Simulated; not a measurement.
# Cu on MoS2 (001)

Aim: for MoS2, cut and relax a (001) slab, then compare the adsorption sites of Cu.

Program: an electronic-structure code. Level of theory: DFT PBE+D3(BJ), scalar-relativistic, plane waves, PAW. These are calculated values, not measurements.

1 further run of the same task is left out (set aside as unsound or not needed).

**1. The system as given**

The structure is hexagonal, space group P6_3/mmc (No. 194). The conventional cell has a = 3.149 Å, b = 3.149 Å, c = 12.090 Å, α = 90.00°, β = 90.00°, γ = 120.00°. Around Mo (site symmetry -6m2) lie 6 S at 2.40 Å. S (site symmetry 3m) has 3 Mo at 2.40 Å as nearest neighbours.

Coordinates:

```cif
data_structure
_symmetry_space_group_name_H-M 'P 1'
_symmetry_Int_Tables_number 1
_cell_length_a 3.1492
_cell_length_b 3.1492
_cell_length_c 12.0899
_cell_angle_alpha 90.000
_cell_angle_beta 90.000
_cell_angle_gamma 120.000
_cell_volume 103.83
loop_
_atom_site_label
_atom_site_type_symbol
_atom_site_fract_x
_atom_site_fract_y
_atom_site_fract_z
_atom_site_occupancy
Mo1 Mo 0.33333 0.66667 0.25000 1
Mo2 Mo 0.66667 0.33333 0.75000 1
S1 S 0.33333 0.66667 0.62049 1
S2 S 0.66667 0.33333 0.12049 1
S3 S 0.33333 0.66667 0.87951 1
S4 S 0.66667 0.33333 0.37951 1
```

It is the result of an earlier relaxation at this level (volume 17.31 Å³/atom; gap on the mesh: 0.78 eV).

**2. The slab**

Miller indices refer to the conventional cell of the relaxed bulk, P6_3/mmc (No. 194): a = 3.149 Å, b = 3.149 Å, c = 12.090 Å, α = 90.00°, β = 90.00°, γ = 120.00°.

A (001) slab, 15.2 Å thick as cut, with 17 Å of vacuum, in a 2×2 surface cell; its outer planes are S (top) and S (bottom).

The slab as cut. Layers, bottom to top:

| plane | atoms per cell | height over the lowest (Å) |
| --- | --- | --- |
| 1 | S4 | 0.00 |
| 2 | Mo4 | 1.57 |
| 3 | S4 | 3.13 |
| 4 | S4 | 6.04 |
| 5 | Mo4 | 7.61 |
| 6 | S4 | 9.18 |
| 7 | S4 | 12.09 |
| 8 | Mo4 | 13.66 |
| 9 | S4 | 15.22 |

**3. Relaxing the clean slab**

File input.yaml:

```yaml
crystal:
  lattice:
    - [6.2983394239, 0.0, 0.0]
    - [-3.149169712, 5.4545219428, 0.0]
    - [0.0, 0.0, 32.2213610502]
  atoms:
    - { symbol: S, position: [0.3333333333, 0.1666666667, 0.2638001538] }
    - { symbol: S, position: [0.3333333333, 0.6666666667, 0.2638001538] }
    - { symbol: S, position: [0.8333333333, 0.1666666667, 0.2638001538] }
    - { symbol: S, position: [0.8333333333, 0.6666666667, 0.2638001538] }
    - { symbol: Mo, position: [0.1666666667, 0.3333333333, 0.3123938381] }
    - { symbol: Mo, position: [0.1666666667, 0.8333333333, 0.3123938381] }
    - { symbol: Mo, position: [0.6666666667, 0.3333333333, 0.3123938381] }
    - { symbol: Mo, position: [0.6666666667, 0.8333333333, 0.3123938381] }
    - { symbol: S, position: [0.3333333333, 0.1666666667, 0.3609875225] }
    - { symbol: S, position: [0.3333333333, 0.6666666667, 0.3609875225] }
    - { symbol: S, position: [0.8333333333, 0.1666666667, 0.3609875225] }
    - { symbol: S, position: [0.8333333333, 0.6666666667, 0.3609875225] }
    - { symbol: S, position: [0.1666666667, 0.3333333333, 0.4514063157] }
    - { symbol: S, position: [0.1666666667, 0.8333333333, 0.4514063157] }
    - { symbol: S, position: [0.6666666667, 0.3333333333, 0.4514063157] }
    - { symbol: S, position: [0.6666666667, 0.8333333333, 0.4514063157] }
    - { symbol: Mo, position: [0.3333333333, 0.1666666667, 0.5] }
    - { symbol: Mo, position: [0.3333333333, 0.6666666667, 0.5] }
    - { symbol: Mo, position: [0.8333333333, 0.1666666667, 0.5] }
    - { symbol: Mo, position: [0.8333333333, 0.6666666667, 0.5] }
    - { symbol: S, position: [0.1666666667, 0.3333333333, 0.5485936843] }
    - { symbol: S, position: [0.1666666667, 0.8333333333, 0.5485936843] }
    - { symbol: S, position: [0.6666666667, 0.3333333333, 0.5485936843] }
    - { symbol: S, position: [0.6666666667, 0.8333333333, 0.5485936843] }
    - { symbol: S, position: [0.3333333333, 0.1666666667, 0.6390124775] }
    - { symbol: S, position: [0.3333333333, 0.6666666667, 0.6390124775] }
    - { symbol: S, position: [0.8333333333, 0.1666666667, 0.6390124775] }
    - { symbol: S, position: [0.8333333333, 0.6666666667, 0.6390124775] }
    - { symbol: Mo, position: [0.1666666667, 0.3333333333, 0.6876061619] }
    - { symbol: Mo, position: [0.1666666667, 0.8333333333, 0.6876061619] }
    - { symbol: Mo, position: [0.6666666667, 0.3333333333, 0.6876061619] }
    - { symbol: Mo, position: [0.6666666667, 0.8333333333, 0.6876061619] }
    - { symbol: S, position: [0.3333333333, 0.1666666667, 0.7361998462] }
    - { symbol: S, position: [0.3333333333, 0.6666666667, 0.7361998462] }
    - { symbol: S, position: [0.8333333333, 0.1666666667, 0.7361998462] }
    - { symbol: S, position: [0.8333333333, 0.6666666667, 0.7361998462] }
basis:
  ecutwfc: 420
kpoints:
  mp_grid: { grid: [6, 6, 1] }
hamiltonian:
  xc: pbe
  dispersion: d3bj
scf:
  occupations: { method: gaussian, width: 0.05 }
output:
  forces: true
  eigenvalues: true
  write_density: true
  write_potential: true
  elf: true
  volumetric_format: npy
relax:
  adjacent_minimum: "off"
  f_tol: 0.03
  max_steps: 70
  constraints: [{ sites: [0, 1, 2, 3, 4, 5, 6, 7, 8, 9, 10, 11, 12, 13, 14, 15] }]
efield:
  axis: 3
  dipole_correction: true
```

Started as:

```sh
$ dft run input.yaml --threads 8 --pin off --max-ram 22528MiB --backend cpu --events-out ev --progress --plain --runs-dir out
```

Standard output:

```text
Warning: RAYON_NUM_THREADS=8 ignored (pool sized by the plan → 8); use --threads N
Engine: dft, x86_64-unknown-linux-gnu
Pseudopotentials: kind: paw
Pseudopotential: S, paw, valence charge 6, recommended cutoff 420 eV (normal), S.paw
Pseudopotential: Mo, paw, valence charge 14, recommended cutoff 420 eV (normal), Mo.paw
Functional definition: PBE
  parameter kappa = 0.804
  parameter beta = 0.06672455060314922
  exchange = pbe_x(kappa = kappa, mu = beta*pi^2/3)
  correlation = pbe_c(beta = beta)
Crystal: 36 atoms, lattice volume = 1106.947 Å³
Basis set: ecut = 420 eV, 21647 PW (Γ), exchange–correlation on 90×90×432 points (8 copies of the dense FFT grid, shifted against one another)
Bands: 192, of which v1, the nominal top of the filled ones, is band 156 counted from 1 (155 counted from 0)
Symmetry: 24 space group operations
k-points: 7 of 36 (time reversal used)
Non-local potential: S, projectors of the file, l = 0: 2, l = 1: 2, l = 2: 2
Non-local potential: Mo, projectors of the file, l = 0: 3, l = 1: 2, l = 2: 2, l = 3: 1
PAW form: soft (Blöchl's): semilocal exchange-correlation on the pseudo side does not see the compensation charge
PAW one-centre angular grid: S, 110 points (default); XC on 64 Gauss nodes
PAW one-centre angular grid: Mo, 590 points (default); XC on 64 Gauss nodes
Initial density: superposition of atomic densities (neutral atoms: chi_scale 0, normalization atom), corrected by the library's trained network
Initial wavefunctions: pseudopotential atomic-orbital guess
Functional: x = pbe(κ = 0.804, μ = 0.2195149727645171), c = pbe(β = 0.06672455060314922)
SCF iter   1: F=—  HF=-81167.343834 eV  |F-HF|=—  |Δ(HF+E_count)|=         —  Δρ=4.48e-3  dr2=4.64e-1  ethr=1.77e-3  p=0.000 e·Å  D=1.10e-13 V/Å  ΔV_dip=-0.00 eV  dr2_dipole=1.49e-6  V_vac-E_F(+/−)=4.70/4.70 eV  ⟨swp⟩=8.0  Hψ=6288  notcnv=0
efield: sawtooth ramp at fractional position 0.9500 (placed from the atoms, in the widest stretch of the axis that holds none; the zero of the levels goes with the place), width 0.1000; the density the first Hamiltonian is built on has a dipole p = 0.000 e·Å; the dipole correction subtracts the counter field D = 1.10e-13 V/Å, which shifts the + side's vacuum level by -0.00 eV against the − side's; the planar-averaged density in the ramp window peaks in size at 6.2e-5 e/Å³
preconditioner: auto → Resta (q_TF=auto, 2.209 Å⁻¹)  ε∞=5.4  [insulator: Δε(μ)=0.955 eV  Ē_g=7.784 eV  σ=0.050 eV  W_gap=1.00  n_scr=190 (ndim 8)  ℏωp=16.4 eV  f_vac=0.429  D(μ)=0.00/eV (n_scr^D=0)  ε∞_Penn≈5.4  vacuum switching on, ρ_ref=4.4e-3 e/Å³]
SCF iter   2: F=—  HF=-81167.368660 eV  |F-HF|=—  |Δ(HF+E_count)|=   2.48e-2  Δρ=2.61e-3  dr2=7.51e-2  ethr=1.49e-4  p=0.000 e·Å  D=6.47e-5 V/Å  ΔV_dip=-0.00 eV  dr2_dipole=1.50e-6  V_vac-E_F(+/−)=4.90/4.90 eV  ⟨swp⟩=2.7  Hψ=2346  notcnv=0  defer=176
SCF iter   3: F=—  HF=-81167.379852 eV  |F-HF|=—  |Δ(HF+E_count)|=   1.12e-2  Δρ=1.56e-3  dr2=1.02e-2  ethr=2.41e-5  p=0.000 e·Å  D=1.31e-5 V/Å  ΔV_dip=-0.00 eV  dr2_dipole=1.36e-10  V_vac-E_F(+/−)=4.82/4.82 eV  ⟨swp⟩=2.0  Hψ=1693  notcnv=0  defer=176
SCF iter   4: F=—  HF=-81167.392601 eV  |F-HF|=—  |Δ(HF+E_count)|=   1.27e-2  Δρ=3.92e-4  dr2=1.72e-3  ethr=3.28e-6  p=0.000 e·Å  D=1.21e-5 V/Å  ΔV_dip=-0.00 eV  dr2_dipole=1.68e-7  V_vac-E_F(+/−)=4.81/4.81 eV  ⟨swp⟩=2.0  Hψ=1956  notcnv=0  defer=178
SCF iter   5: F=—  HF=-81167.392991 eV  |F-HF|=—  |Δ(HF+E_count)|=   3.91e-4  Δρ=8.10e-5  dr2=9.49e-5  ethr=5.52e-7  p=-0.000 e·Å  D=-5.54e-6 V/Å  ΔV_dip=0.00 eV  dr2_dipole=1.21e-8  V_vac-E_F(+/−)=4.81/4.81 eV  ⟨swp⟩=2.0  Hψ=1888  notcnv=0  defer=178
SCF iter   6: F=-81167.393014 eV  HF=-81167.393016 eV  |F-HF|=2.07e-6  |Δ(HF+E_count)|=   2.49e-5  Δρ=2.96e-5  dr2=1.82e-5  ethr=7.21e-9  p=0.000 e·Å  D=6.42e-7 V/Å  ΔV_dip=-0.00 eV  dr2_dipole=1.39e-9  V_vac-E_F(+/−)=4.80/4.80 eV  ⟨swp⟩=21.0  Hψ=15817  notcnv=0
SCF 1 converged in 6 iterations: F = -81167.393014 eV  dr2 = 1.82e-5
relax step   1: F+E_penalty+E_count = -81167.39301404 eV  Δ(F+E_penalty+E_count) = +0.000e0 eV  max|allowed force component| = 4.845e-2 eV/Å  Δτ_max = 0.0000 Å  (6 SCF iters, dr2 threshold 2.25e-5 eV, accepted)
[... 4 lines left out ...]
efield: sawtooth ramp at fractional position 0.9500 (handed on by an earlier solve), width 0.1000; the density the first Hamiltonian is built on has a dipole p = 0.000 e·Å; the dipole correction subtracts the counter field D = 6.39e-7 V/Å, which shifts the + side's vacuum level by -0.00 eV against the − side's; the planar-averaged density in the ramp window peaks in size at 3.1e-6 e/Å³
[... 9 lines left out ...]
SCF 2 converged in 9 iterations: F = -81167.393337 eV  dr2 = 2.96e-9
relax step   2: F+E_penalty+E_count = -81167.39333721 eV  Δ(F+E_penalty+E_count) = -3.232e-4 eV  max|allowed force component| = 1.437e-2 eV/Å  Δτ_max = 0.0202 Å  (9 SCF iters, accepted)
SCF converged after 9 iterations
Free energy (F): -81167.393337 eV
Harris-Foulkes:  -81167.393337 eV  (|F-HF|=7.28e-10)
Internal energy: -81167.393337 eV  (E = F + TS)
E sigma→0 (E₀):  -81167.393337 eV
Fermi energy:    4.575577 eV
Dipole field:    D = 0.000024 V/Å  (p = 0.000144 e·Å, saw-weighted, corrected)
Work function:   Φ+ = 4.8015 eV   Φ− = 4.8023 eV
Levels:          The Fermi level and band energies are counted from a zero that moves with the ramp; work functions are not
--- Per-component energies (eV) ---
  E_band       = -3990.821023
  E_kinetic    = 7883.648405
  E_local      = -306197.388870  (includes V_loc(G=0)·N_el)
  E_nonlocal   = 2390.804013
  E_hartree    = 149319.695637
  E_xc         = -4546.691428
  E_vxc        = -4866.360360  (∫ρ·V_xc dr)
  E_paw        = -52819.015053  (= ΣΔE_a)
  E_vpaw       = -1840.911946  (= ΣTr[D̂ρ^β])
  E_aug_tail   = 0.000491  (compensation charges beyond the density's cutoff)
  E_efield     = 0.000000  (sawtooth field / dipole correction)
  E_vefield    = -0.000042  (∫n·V_field dr)
  E_ewald      = 122815.826887
  E_disp       = -14.273420  (pairwise vdW)
  E_smearing   = -0.000000  (= −TS)
  E_closure    = 0.000000  (closes the sum)
  Σ components = -81167.393337   (vs F -81167.393337, Δ=0.00e0)
--- Forces (eV/Å), atoms counted from 1 ---
  atom   1  S     -0.00000000    -0.00000000    -0.04816332
  atom   2  S     -0.00000000    -0.00000000    -0.04816332
  atom   3  S     -0.00000000    -0.00000000    -0.04816332
  atom   4  S     -0.00000000    -0.00000000    -0.04816332
  atom   5  Mo    -0.00000000    -0.00000000     0.02379747
  atom   6  Mo    -0.00000000    -0.00000000     0.02379747
  atom   7  Mo    -0.00000000    -0.00000000     0.02379747
  atom   8  Mo    -0.00000000    -0.00000000     0.02379747
  atom   9  S     -0.00000000    -0.00000000     0.01946384
  atom  10  S     -0.00000000    -0.00000000     0.01946384
  atom  11  S     -0.00000000    -0.00000000     0.01946384
  atom  12  S     -0.00000000    -0.00000000     0.01946384
  atom  13  S      0.00000000     0.00000000    -0.00019661
  atom  14  S      0.00000000     0.00000000    -0.00019661
  atom  15  S      0.00000000     0.00000000    -0.00019661
  atom  16  S      0.00000000     0.00000000    -0.00019661
  atom  17  Mo     0.00000000     0.00000000     0.00167172
  atom  18  Mo     0.00000000     0.00000000     0.00167172
  atom  19  Mo     0.00000000     0.00000000     0.00167172
  atom  20  Mo     0.00000000     0.00000000     0.00167172
  atom  21  S      0.00000000     0.00000000     0.00705421
  atom  22  S      0.00000000     0.00000000     0.00705421
  atom  23  S      0.00000000     0.00000000     0.00705421
  atom  24  S      0.00000000     0.00000000     0.00705421
  atom  25  S     -0.00000000    -0.00000000     0.00645538
  atom  26  S     -0.00000000    -0.00000000     0.00645538
  atom  27  S     -0.00000000    -0.00000000     0.00645538
  atom  28  S     -0.00000000    -0.00000000     0.00645538
  atom  29  Mo    -0.00000000    -0.00000000     0.00430733
  atom  30  Mo    -0.00000000    -0.00000000     0.00430733
  atom  31  Mo     0.00000000    -0.00000000     0.00430733
  atom  32  Mo     0.00000000    -0.00000000     0.00430733
  atom  33  S     -0.00000000    -0.00000000    -0.01436622
  atom  34  S     -0.00000000    -0.00000000    -0.01436622
  atom  35  S     -0.00000000    -0.00000000    -0.01436622
  atom  36  S     -0.00000000    -0.00000000    -0.01436622
  max |Σ_I F_I| component: 9.52e-5 eV/Å
--- Band table (eV; the first three rows and the last of 7) ---
[... 4 lines left out ...]
--- Relaxed structure (2 steps of the walk, 2 accepted, 0 SCFs on fresh bases) ---
  F+E_penalty+E_count = -81167.39333721 eV   max|allowed force component| = 1.437e-2 eV/Å
  atoms:
    - { symbol: S, position: [0.33333333333333337, 0.16666666666666666, 0.2638001538] }
    - { symbol: S, position: [0.3333333333333333, 0.6666666666666666, 0.2638001538] }
    - { symbol: S, position: [0.8333333333333333, 0.16666666666666663, 0.2638001538] }
    - { symbol: S, position: [0.8333333333333333, 0.6666666666666666, 0.2638001538] }
    - { symbol: Mo, position: [0.16666666666666666, 0.33333333333333337, 0.3123938381] }
    - { symbol: Mo, position: [0.16666666666666669, 0.8333333333333333, 0.3123938381] }
    - { symbol: Mo, position: [0.6666666666666665, 0.33333333333333337, 0.3123938381] }
    - { symbol: Mo, position: [0.6666666666666666, 0.8333333333333334, 0.3123938381] }
    - { symbol: S, position: [0.33333333333333337, 0.16666666666666666, 0.3609875225] }
    - { symbol: S, position: [0.3333333333333333, 0.6666666666666666, 0.3609875225] }
    - { symbol: S, position: [0.8333333333333333, 0.16666666666666663, 0.3609875225] }
    - { symbol: S, position: [0.8333333333333333, 0.6666666666666666, 0.3609875225] }
    - { symbol: S, position: [0.16666666666666666, 0.33333333333333337, 0.45140631570000006] }
    - { symbol: S, position: [0.16666666666666669, 0.8333333333333333, 0.45140631570000006] }
    - { symbol: S, position: [0.6666666666666665, 0.33333333333333337, 0.45140631570000006] }
    - { symbol: S, position: [0.6666666666666666, 0.8333333333333334, 0.45140631570000006] }
    - { symbol: Mo, position: [0.33333333333333337, 0.16666666666666666, 0.5000029259827636] }
    - { symbol: Mo, position: [0.3333333333333333, 0.6666666666666666, 0.5000029259827636] }
    - { symbol: Mo, position: [0.8333333333333333, 0.16666666666666663, 0.5000029259827636] }
    - { symbol: Mo, position: [0.8333333333333333, 0.6666666666666666, 0.5000029259827636] }
    - { symbol: S, position: [0.16666666666666666, 0.33333333333333337, 0.5485995287927881] }
    - { symbol: S, position: [0.16666666666666669, 0.8333333333333333, 0.5485995287927881] }
    - { symbol: S, position: [0.6666666666666665, 0.33333333333333337, 0.5485995287927881] }
    - { symbol: S, position: [0.6666666666666666, 0.8333333333333334, 0.5485995287927881] }
    - { symbol: S, position: [0.33333333333333337, 0.16666666666666666, 0.6394835590477103] }
    - { symbol: S, position: [0.3333333333333333, 0.6666666666666666, 0.6394835590477103] }
    - { symbol: S, position: [0.8333333333333333, 0.16666666666666663, 0.6394835590477103] }
    - { symbol: S, position: [0.8333333333333333, 0.6666666666666666, 0.6394835590477103] }
    - { symbol: Mo, position: [0.16666666666666666, 0.33333333333333337, 0.6881254605034511] }
    - { symbol: Mo, position: [0.16666666666666669, 0.8333333333333333, 0.6881254605034511] }
    - { symbol: Mo, position: [0.6666666666666665, 0.33333333333333337, 0.6881254605034511] }
    - { symbol: Mo, position: [0.6666666666666666, 0.8333333333333334, 0.6881254605034511] }
    - { symbol: S, position: [0.33333333333333337, 0.16666666666666666, 0.7368269121917829] }
    - { symbol: S, position: [0.3333333333333333, 0.6666666666666666, 0.7368269121917829] }
    - { symbol: S, position: [0.8333333333333333, 0.16666666666666663, 0.7368269121917829] }
    - { symbol: S, position: [0.8333333333333333, 0.6666666666666666, 0.7368269121917829] }
```

Wall time 26 s (8 threads of Intel Xeon 6975P-C (Granite Rapids), shared host); peak memory 5.6 GiB.

The steps of the relaxation:

```csv
step,energy from step 1 (eV/cell),largest force component (eV/Å)
1,0.0000,0.0484
2,-0.0003,0.0144
```

Step 1 is the start.

A dipole layer in the vacuum cancels the field that periodic copies would set up if the slab's two faces differ.

Atoms 1, 2, 3, 4, 5, 6, 7, 8, 9, 10, 11, 12, 13, 14, 15, 16 (counted from 1; the input counts from 0) are held at their places.

From the log: gap on the mesh 1.01 eV; ionisation potential 5.30 eV; electron affinity 4.30 eV.

Plane-averaged electrostatic potential energy of an electron across the slab, counted from the valence-band top:

z (Å), V (eV) and a bar:
```
     2.69       5.30 ##############################
     3.28       5.30 ##############################
     3.88       5.30 ##############################
     4.48       5.30 ##############################
     4.77       5.30 ##############################
     5.37       5.30 ##############################
     5.97       5.28 ##############################
     6.56       5.19 ##############################
     7.16       4.54 #############################
     7.76       0.15 #######################
     8.06      -5.18 #################
     8.65      -8.62 ############
     9.25      -7.14 ##############
     9.85     -17.82 
    10.44     -15.12 ####
    11.04      -7.01 ##############
    11.34      -8.45 ############
    11.93      -6.96 ##############
    12.53       2.11 ##########################
    13.13       4.24 #############################
    13.72       1.22 #########################
    14.32      -7.59 #############
    14.62      -8.60 ############
    15.22      -6.88 ##############
    15.81     -16.60 ##
    16.41     -16.60 ##
    17.01      -6.88 ##############
    17.60      -8.60 ############
    17.90      -7.59 #############
    18.50       1.22 #########################
    19.09       4.26 #############################
    19.69       2.27 ##########################
    20.29      -6.81 ##############
    20.88      -8.47 ############
    21.18      -7.05 ##############
    21.78     -14.77 ####
    22.38     -18.03 
    22.97      -7.20 ##############
    23.57      -8.60 ############
    24.17      -5.48 ################
    24.46      -0.19 #######################
    25.06       4.49 #############################
    25.66       5.18 ##############################
    26.25       5.28 ##############################
    26.85       5.30 ##############################
    27.45       5.30 ##############################
    27.75       5.30 ##############################
    28.34       5.30 ##############################
    28.94       5.30 ##############################
    29.54       5.30 ##############################
```

Density in a lattice plane of the grid's cell (edges 6.30 and 32.22 Å, at 0.167 of the third edge), which holds S and Mo.

Ten even steps from ' ' (0.00 e/Å³) to '@' (6.43 e/Å³):
```
            
            
            
            
    ..    ..
            
    ..    ..
            
            
    @@    @@
            
            
    ..    ..
            
    ..    ..
            
            
            
            
            
```
Columns run along the first of these edges and rows up along the second, over one cell in 6 and 20 even steps from the bottom left corner. Atoms in the plane (fractional): S at (0.33, 0.26), S at (0.83, 0.26), S at (0.33, 0.36), S at (0.83, 0.36), Mo at (0.33, 0.50), Mo at (0.83, 0.50), S at (0.33, 0.64), S at (0.83, 0.64), S at (0.33, 0.74), S at (0.83, 0.74).

ELF in the same plane.

Ten even steps from ' ' (0.00) to '@' (0.77):
```
            
            
            
    **    **
%%%%%%%%%%%%
::::++::::++
%%%%::%%%%::
....@@....@@
@@@@::@@@@::
::--==::--==
@@@@::@@@@::
....@@....@@
%%%%--%%%%--
::::++::::++
%%%%@@%%%%@@
    **    **
            
            
            
            
```
Columns run along the first of these edges and rows up along the second, over one cell in 6 and 20 even steps from the bottom left corner. Atoms in the plane (fractional): S at (0.33, 0.26), S at (0.83, 0.26), S at (0.33, 0.36), S at (0.83, 0.36), Mo at (0.33, 0.50), Mo at (0.83, 0.50), S at (0.33, 0.64), S at (0.83, 0.64), S at (0.33, 0.74), S at (0.83, 0.74).

Both are smooth fields of the valence electrons: close to the nuclei they are not physical.

Outside the cores ELF peaks at 0.96 beside S, off the lines to its neighbours, 0.9 Å from S; 0.86 on the S–Mo line, 0.8 Å from S; 0.86 in the shell around S, 0.8 Å from S.

(Continued in part 2 of 4.)
